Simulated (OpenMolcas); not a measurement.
# Fr: CASSCF and CASPT2 terms and fine-structure levels

Wanted: the level scheme of Fr from active-space wave functions, then second-order correlation under several settings.

Program: OpenMolcas 26.06. Level of theory: state-averaged CASSCF and CASPT2, spin-orbit coupling by RASSI with atomic mean-field integrals. These are calculated values, not measurements, unless marked.

**1. What is computed**

- Species: Fr (francium, Z = 87, 87 electrons)
- Basis: ANO-RCC-VDZP [8s7p4d2f1g], 72 functions
- Scalar Hamiltonian: DKH2, point nucleus
- Inactive shells: 1s 2s 2p 3s 3p 3d 4s 4p 4d 4f 5s 5p 5d 6s 6p
- Active space: 1 electron in 9 orbitals (6d 7s 7p)
- Some configurations of this space: 6d, 7p, 7s
- Orbitals: optimised for the ground-state spin in each parity, averaged over the low roots

The outer shells:

6d
```
6d [↑ ][  ][  ][  ][  ]
```

7p
```
7p [↑ ][  ][  ]
```

7s
```
7s [↑ ]
```

Each step is its own input file, run in one work folder so that later steps find the files of earlier ones. Labels, J, g values, rates, χT and fits are worked out afterwards by a script from the matrices that RASSI stores.

**2. GATEWAY and SEWARD: basis and integrals**

a.inp

```
&GATEWAY
Coord
1

Fr 0.0 0.0 0.0
Basis=ANO-RCC-VDZP
Group=XYZ
NoMove
AngMom=0.0 0.0 0.0
AMFI
&SEWARD
```

Launch:

```console
$ OMP_NUM_THREADS=1 MOLCAS_MEM=2252 MOLCAS_PROJECT=a pymolcas a.inp > a.log
```

Output:

```text
Basis set label: FR.ANO-RCC...8S7P4D2F1G.

      Electronic valence basis set:
      ------------------
      Associated Effective Charge  87.000000 au
      Associated Actual Charge     87.000000 au
      Nuclear Model: Point charge

      Shell  nPrim  nBasis  Cartesian Spherical Contaminant
         s      28       8        X
         p      25       7        X
         d      17       4                 X
         f      12       2                 X
         g       2       1                 X
                  Relativistic Douglas-Kroll-Hess integrals:
                    - DKH order of Hamiltonian: 2
                    - DKH order of Properties : 0
                  Atomic mean-field integrals
```

**3. Reference wave functions, doublets of even parity, 6 roots**

a.inp

```
&RASSCF
FileOrb=start.orb
Symmetry=1
Spin=2
nActEl=1 0 0
Inactive=21 22
Ras2=6 3
CIRoot=6 6 1
SDav=6
CIMx=300
Iter=120 100
PrWF=0.3
OrbListing=Nothing
MaxOrb=0
Atom
>>> COPY $Project.JobIph JOB001
```

Launch:

```console
$ OMP_NUM_THREADS=1 MOLCAS_MEM=2252 MOLCAS_PROJECT=a pymolcas a.inp > a.log
```

start.orb holds the contracted functions of the basis, ordered by shell, or the orbitals of the step before.

Output:

```text
Wave function specifications:
      -----------------------------

      Number of closed shell electrons          86
      Number of electrons in active shells       1
      Max number of holes in RAS1 space          0
      Max nr of electrons in RAS3 space          0
      Number of inactive orbitals               43
      Number of active orbitals                  9
      Number of secondary orbitals              20
      Spin quantum number                      0.5
      State symmetry                             1
Orbital specifications:
      -----------------------

      Symmetry species                           1   2
                                                ag  au
      Frozen orbitals                            0   0
      Inactive orbitals                         21  22
      Active orbitals                            6   3
      RAS1 orbitals                              0   0
      RAS2 orbitals                              6   3
      RAS3 orbitals                              0   0
      Secondary orbitals                        10  10
      Deleted orbitals                           0   0
      Number of basis functions                 37  35
      Number of CSFs                             6
      Number of root(s) required                 6
      Iter CI   SX   CI       RASSCF       Energy    max ROT     max BLB   max BLB  Level Ln srch  Step   QN
          iter iter root      energy       change     param      element    value   shift minimum  type update
 Nr of preliminary CI iterations:   1
 ###############################################################################
 ###############################################################################
 ###                                                                         ###
 ###                                                                         ###
 ###    WARNING: Problems in orbital optimization.                           ###
 ###                                                                         ###
 ###                                                                         ###
 ###############################################################################
 ###############################################################################
  Warning: In symmetry  2, orbital p=  23 has diagonal density matrix element D(p,p) close to zero. D(p,p)=  0.000000E+00
  Warning: In symmetry  2, orbital p=  24 has diagonal density matrix element D(p,p) close to zero. D(p,p)=  0.000000E+00
        ...
  Warning: In symmetry  2, orbital p=  23 has diagonal density matrix element D(p,p) close to zero. D(p,p)=  0.000000E+00
  Warning: In symmetry  2, orbital p=  24 has diagonal density matrix element D(p,p) close to zero. D(p,p)=  0.000000E+00
  Warning: In symmetry  2, orbital p=  25 has diagonal density matrix element D(p,p) close to zero. D(p,p)=  0.000000E+00
        4   1    1    0  -233.08674588   -2.18E-11   0.00E+00   21  28 1  5.28E-08   0.50   0.00    SX    NO
      Convergence after  4 iterations
        5   1    1    0  -233.08674588    0.00E+00   0.00E+00   21  28 1  5.28E-08   0.50   0.00    SX    NO
      Natural orbitals and occupation numbers for root  1
      sym 1:  -0.000000   0.000000   0.000000  -0.000000   0.000000   1.000000
      sym 2:   0.000000   0.000000   0.000000
      Natural orbitals and occupation numbers for root  2
      sym 1:   0.000000   0.000000   0.000000   1.000000  -0.000000   0.000000
      sym 2:   0.000000   0.000000   0.000000
      Natural orbitals and occupation numbers for root  3
      sym 1:   0.000000   0.000000  -0.000000  -0.000000   1.000000   0.000000
      sym 2:   0.000000   0.000000   0.000000
::    RASSCF root number  1 Total energy: -24233.15576444
::    RASSCF root number  2 Total energy: -24233.07294216
::    RASSCF root number  3 Total energy: -24233.07294216
::    RASSCF root number  4 Total energy: -24233.07294216
::    RASSCF root number  5 Total energy: -24233.07294216
::    RASSCF root number  6 Total energy: -24233.07294216
```

The warning on the orbital optimisation comes with active orbitals that are nearly full or empty in all roots, whose rotations are then almost redundant.

**4. Reference wave functions, doublets of odd parity, 3 roots**

a.inp

```
&RASSCF
FileOrb=start.orb
Symmetry=2
Spin=2
nActEl=1 0 0
Inactive=21 22
Ras2=6 3
CIRoot=3 3 1
SDav=3
CIMx=300
Iter=120 100
PrWF=0.3
OrbListing=Nothing
MaxOrb=0
Atom
>>> COPY $Project.JobIph JOB002
```

Output:

```text
Wave function specifications:
      -----------------------------

      Number of closed shell electrons          86
      Number of electrons in active shells       1
      Max number of holes in RAS1 space          0
      Max nr of electrons in RAS3 space          0
      Number of inactive orbitals               43
      Number of active orbitals                  9
      Number of secondary orbitals              20
      Spin quantum number                      0.5
      State symmetry                             2
Orbital specifications:
      -----------------------

      Symmetry species                           1   2
                                                ag  au
      Frozen orbitals                            0   0
      Inactive orbitals                         21  22
      Active orbitals                            6   3
      RAS1 orbitals                              0   0
      RAS2 orbitals                              6   3
      RAS3 orbitals                              0   0
      Secondary orbitals                        10  10
      Deleted orbitals                           0   0
      Number of basis functions                 37  35
      Number of CSFs                             3
      Number of root(s) required                 3
      Iter CI   SX   CI       RASSCF       Energy    max ROT     max BLB   max BLB  Level Ln srch  Step   QN
          iter iter root      energy       change     param      element    value   shift minimum  type update
 Nr of preliminary CI iterations:   1
 ###############################################################################
 ###############################################################################
 ###                                                                         ###
 ###                                                                         ###
 ###    WARNING: Problems in orbital optimization.                           ###
 ###                                                                         ###
 ###                                                                         ###
 ###############################################################################
 ###############################################################################
  Warning: In symmetry  1, orbital p=  22 has diagonal density matrix element D(p,p) close to zero. D(p,p)=  0.000000E+00
  Warning: In symmetry  1, orbital p=  23 has diagonal density matrix element D(p,p) close to zero. D(p,p)=  0.000000E+00
        ...
  Warning: In symmetry  1, orbital p=  25 has diagonal density matrix element D(p,p) close to zero. D(p,p)=  0.000000E+00
  Warning: In symmetry  1, orbital p=  26 has diagonal density matrix element D(p,p) close to zero. D(p,p)=  0.000000E+00
  Warning: In symmetry  1, orbital p=  27 has diagonal density matrix element D(p,p) close to zero. D(p,p)=  0.000000E+00
        4   1    2    0  -233.10693982   -3.64E-12  -2.42E-07   21  24 2  1.91E-07   0.50   0.00    SX    NO
      Convergence after  4 iterations
        5   1    2    0  -233.10693982    1.09E-11  -2.42E-07   21  24 2  9.65E-08   0.50   0.00    SX    NO
      Natural orbitals and occupation numbers for root  1
      sym 1:   0.000000   0.000000   0.000000   0.000000   0.000000   0.000000
      sym 2:   1.000000  -0.000000   0.000000
      Natural orbitals and occupation numbers for root  2
      sym 1:   0.000000   0.000000   0.000000   0.000000   0.000000   0.000000
      sym 2:   0.000000   1.000000   0.000000
      Natural orbitals and occupation numbers for root  3
      sym 1:   0.000000   0.000000   0.000000   0.000000   0.000000   0.000000
      sym 2:   0.000000   0.000000   1.000000
::    RASSCF root number  1 Total energy: -24233.10693982
::    RASSCF root number  2 Total energy: -24233.10693982
::    RASSCF root number  3 Total energy: -24233.10693982
```

The warning on the orbital optimisation comes with active orbitals that are nearly full or empty in all roots, whose rotations are then almost redundant.

**5. RASSI: spin-orbit coupling between the states**

a.inp

```
&RASSI
NrOfJobIphs=2 6 3
1 2 3 4 5 6
1 2 3
IphNames
JOB001
JOB002
EJob
SpinOrbit
DIPRint=1.0
SOCoupling=1000.0
Subsets=2
MEES
Property=10
'ANGMOM' 1 'ANGMOM' 2 'ANGMOM' 3 'MLTPL  1' 1 'MLTPL  1' 2 'MLTPL  1' 3
'AMFI' 1 'AMFI' 2 'AMFI' 3 'MLTPL  2' 6
SOProperty=3
'ANGMOM' 1 'ANGMOM' 2 'ANGMOM' 3
```

Output:

```text
SPIN-FREE ENERGIES:
  (Shifted by EMIN (a.u.) =     -24233.1557644440)

 SF State       Relative EMIN(au)   Rel lowest level(eV)    D:o, cm**(-1)      L_eff

     1             0.0000000000        0.0000000000              0.0000         0.0
     7             0.0488246250        1.3285857279          10715.7666         1.0
     8             0.0488246257        1.3285857492          10715.7667         1.0
     9             0.0488246257        1.3285857492          10715.7667         1.0
     5             0.0828222820        2.2537091045          18177.3898         2.0
     6             0.0828222820        2.2537091045          18177.3898         2.0
     2             0.0828222820        2.2537091045          18177.3898         2.0
     3             0.0828222820        2.2537091045          18177.3898         2.0
     4             0.0828222820        2.2537091045          18177.3898         2.0
     Dipole printing threshold changed to   1.00000000E+00

++ Dipole transition strengths (spin-free states):
   -----------------------------------------------
     for osc. strength at least  1.00000000E+00

  ( Max oscillator strength is only   0.41376036954353634      )
--
Eigenvalues of complex Hamiltonian:
   -----------------------------------
  (Shifted by EMIN (a.u.) =     -24233.1557644440)

 SO State       Relative EMIN(au)   Rel lowest level(eV)    D:o, cm**(-1)     J-value

     1             0.0000000000        0.0000000000              0.0000         0.4
     2             0.0000000000        0.0000000000              0.0000         0.4
     3             0.0461900138        1.2568943058          10137.5362         0.4
     4             0.0461900138        1.2568943058          10137.5362         0.4
     5             0.0501419311        1.3644314537          11004.8818         1.0
     6             0.0501419311        1.3644314537          11004.8818         1.0
     7             0.0501419316        1.3644314667          11004.8819         1.3
     8             0.0501419316        1.3644314667          11004.8819         1.3
     9             0.0797184054        2.1692483215          17496.1676         1.1
    10             0.0797184054        2.1692483215          17496.1676         1.2
    11             0.0797184054        2.1692483215          17496.1676         1.3
    12             0.0797184054        2.1692483215          17496.1676         1.0
    13             0.0848915330        2.3100162932          18631.5379         2.3
    14             0.0848915330        2.3100162932          18631.5379         2.3
    15             0.0848915330        2.3100162932          18631.5379         1.4
    16             0.0848915330        2.3100162932          18631.5379         2.1
    17             0.0848915330        2.3100162932          18631.5379         1.5
    18             0.0848915330        2.3100162932          18631.5379         2.1
Weights of the five most important spin-orbit-free states for each spin-orbit state.

 SO State  Total energy (au)           Spin-free states, spin, and weights
 -------------------------------------------------------------------------------------------------------
    1         0.000000       1 0.5  1.0000    9 0.5  0.0000    8 0.5  0.0000    7 0.5  0.0000    6 0.5  0.0000
    2         0.000000       1 0.5  1.0000    9 0.5  0.0000    8 0.5  0.0000    7 0.5  0.0000    6 0.5  0.0000
    3         0.046190       7 0.5  0.3333    9 0.5  0.3333    8 0.5  0.3333    6 0.5  0.0000    5 0.5  0.0000
    4         0.046190       7 0.5  0.3333    9 0.5  0.3333    8 0.5  0.3333    6 0.5  0.0000    5 0.5  0.0000
    5         0.050142       7 0.5  0.6667    8 0.5  0.1667    9 0.5  0.1667    6 0.5  0.0000    5 0.5  0.0000
    6         0.050142       7 0.5  0.6667    8 0.5  0.1667    9 0.5  0.1667    6 0.5  0.0000    5 0.5  0.0000
    7         0.050142       9 0.5  0.5000    8 0.5  0.5000    7 0.5  0.0000    6 0.5  0.0000    5 0.5  0.0000
    8         0.050142       9 0.5  0.5000    8 0.5  0.5000    7 0.5  0.0000    6 0.5  0.0000    5 0.5  0.0000
    9         0.079718       4 0.5  0.3956    6 0.5  0.3389    5 0.5  0.1863    2 0.5  0.0419    3 0.5  0.0372
   10         0.079718       5 0.5  0.2617    3 0.5  0.2532    2 0.5  0.2356    6 0.5  0.1914    4 0.5  0.0582
   11         0.079718       3 0.5  0.3486    2 0.5  0.2893    6 0.5  0.1510    4 0.5  0.1275    5 0.5  0.0836
   12         0.079718       5 0.5  0.2684    2 0.5  0.2332    4 0.5  0.2186    3 0.5  0.1610    6 0.5  0.1187
```

These steps took 7.9 s in all on 1 thread of Intel Xeon 6975P-C (Granite Rapids), shared host.

The roots that group into whole terms:

```csv
configuration,term,E (cm⁻¹)
7s,²S,0.0
7p,²P°,10716
6d,²D,18177
```

Levels with spin-orbit coupling, from the RASSI matrices grouped by J:

```json
{"Configuration": "7s", "Term": "²S", "J": "1/2", "E (cm⁻¹)": "0.0", "Leading %": "100"}
{"Configuration": "7p", "Term": "²P°", "J": "1/2", "E (cm⁻¹)": "10138", "Leading %": "100"}
{"Configuration": "7p", "Term": "²P°", "J": "3/2", "E (cm⁻¹)": "11005", "Leading %": "100"}
{"Configuration": "6d", "Term": "²D", "J": "3/2", "E (cm⁻¹)": "17496", "Leading %": "100"}
{"Configuration": "6d", "Term": "²D", "J": "5/2", "E (cm⁻¹)": "18632", "Leading %": "100"}
```

The strongest lines between these levels (CASSCF energies, vacuum wavelengths; moments from the reference wave functions; branching within the model space):

```csv
upper,lower,type,λ (nm),A (s-1),branching %
6d ²D_5/2,7s ²S_1/2,E2,536.7,7.02e+01,0.0
6d ²D_3/2,7s ²S_1/2,E2,571.6,5.12e+01,0.0
7p ²P°_3/2,7s ²S_1/2,E1,908.7,3.43e+07,100.0
7p ²P°_1/2,7s ²S_1/2,E1,986.4,2.68e+07,100.0
6d ²D_5/2,7p ²P°_3/2,E1,1311,1.11e+07,100.0
6d ²D_3/2,7p ²P°_1/2,E1,1359,8.28e+06,87.9
6d ²D_3/2,7p ²P°_3/2,E1,1541,1.14e+06,12.1
6d ²D_5/2,6d ²D_3/2,M1,8808,1.59e-02,0.0
6d ²D_5/2,6d ²D_3/2,E2,8808,1.57e-05,0.0
7p ²P°_3/2,7p ²P°_1/2,M1,11530,5.89e-03,0.0
7p ²P°_3/2,7p ²P°_1/2,E2,11530,7.38e-05,0.0
```

**6. CASPT2: IPEA 0.75, imaginary shift 0.05 (closed shells correlated: none)**

a.inp

```
>>> COPY JOB001 $Project.JobIph
&CASPT2
Multistate=6 1 2 3 4 5 6
NoMult
Frozen=21 22
IPEA=0.75
Imaginary=0.05
MaxIter=60
WThr=0.0 0.3 0.05
PrWF=0.5
NoMix
>>> COPY JOB002 $Project.JobIph
&CASPT2
Multistate=3 1 2 3
NoMult
Frozen=21 22
IPEA=0.75
Imaginary=0.05
MaxIter=60
WThr=0.0 0.3 0.05
PrWF=0.5
NoMix
```

Output:

```text
Orbital specifications:
      -----------------------

      Symmetry species                           1   2
                                                ag  au
      Frozen orbitals                           21  22
      Inactive orbitals                          0   0
      Active orbitals                            6   3
      Secondary orbitals                        10  10
      Deleted orbitals                           0   0
      Number of basis functions                 37  35
Type of calculation                        SS-CASPT2
      Fock operator                              state-specific
      IPEA shift                                 0.75
      Real shift                                 0.00
      Imaginary shift                            0.05
      The input orbitals will be transformed to quasi-canonical
Reference energy:      -24233.1557644440
      E2 (Non-variational):      -0.0000000000
      Shift correction:          -0.0000000000
      E2 (Variational):          -0.0000000000
      Total energy:          -24233.1557644440
      Residual norm:              0.0000000000
      Reference weight:           1.00000
      Contributions to the CASPT2 correlation energy
      Active & Virtual Only:         -0.0000000000
      One Inactive Excited:           0.0000000000
      Two Inactive Excited:           0.0000000000
Reference energy:      -24233.0729421620
      E2 (Non-variational):      -0.0000000000
      Shift correction:          -0.0000000000
      E2 (Variational):          -0.0000000000
      Total energy:          -24233.0729421620
      Residual norm:              0.0000000000
      Reference weight:           1.00000
      Contributions to the CASPT2 correlation energy
      Active & Virtual Only:         -0.0000000000
      One Inactive Excited:           0.0000000000
      Two Inactive Excited:           0.0000000000
::    CASPT2 Root  1     Total energy: -24233.15576444
::    CASPT2 Root  2     Total energy: -24233.07294216
::    CASPT2 Root  3     Total energy: -24233.07294216
::    CASPT2 Root  4     Total energy: -24233.07294216
::    CASPT2 Root  5     Total energy: -24233.07294216
::    CASPT2 Root  6     Total energy: -24233.07294216
Orbital specifications:
      -----------------------

      Symmetry species                           1   2
                                                ag  au
      Frozen orbitals                           21  22
      Inactive orbitals                          0   0
      Active orbitals                            6   3
      Secondary orbitals                        10  10
      Deleted orbitals                           0   0
      Number of basis functions                 37  35
Type of calculation                        SS-CASPT2
      Fock operator                              state-specific
      IPEA shift                                 0.75
      Real shift                                 0.00
      Imaginary shift                            0.05
      The input orbitals will be transformed to quasi-canonical
Reference energy:      -24233.1069398190
      E2 (Non-variational):      -0.0000000000
      Shift correction:          -0.0000000000
      E2 (Variational):          -0.0000000000
      Total energy:          -24233.1069398190
      Residual norm:              0.0000000000
      Reference weight:           1.00000
      Contributions to the CASPT2 correlation energy
      Active & Virtual Only:         -0.0000000000
      One Inactive Excited:           0.0000000000
      Two Inactive Excited:           0.0000000000
Reference energy:      -24233.1069398182
      E2 (Non-variational):      -0.0000000000
      Shift correction:          -0.0000000000
      E2 (Variational):          -0.0000000000
      Total energy:          -24233.1069398182
      Residual norm:              0.0000000000
      Reference weight:           1.00000
      Contributions to the CASPT2 correlation energy
      Active & Virtual Only:         -0.0000000000
      One Inactive Excited:           0.0000000000
      Two Inactive Excited:           0.0000000000
::    CASPT2 Root  1     Total energy: -24233.10693982
::    CASPT2 Root  2     Total energy: -24233.10693982
::    CASPT2 Root  3     Total energy: -24233.10693982
```

Time for this run: 1.4 s (1 thread of Intel Xeon 6975P-C (Granite Rapids), shared host).

SS-CASPT2: lowest energy less the reference's lowest, 0.0000 hartree; reference weights 1.000.

The roots that group into whole terms:

```csv
configuration,term,E (cm⁻¹),spread (cm-1)
7s,²S,0.0,0
7p,²P°,10720,0
6d,²D,18180,0
```

Fine-structure levels, from the RASSI matrix with the averaged CASPT2 term energies on its diagonal:

```tsv
Configuration	Term	J	E (cm⁻¹)	g	Leading %
7s	²S	1/2	0.0	2.002	100
7p	²P°	1/2	10140	0.666	100
7p	²P°	3/2	11000	1.334	100
6d	²D	3/2	17500	0.800	100
6d	²D	5/2	18630	1.200	100
```

[end of part 1 of 2]
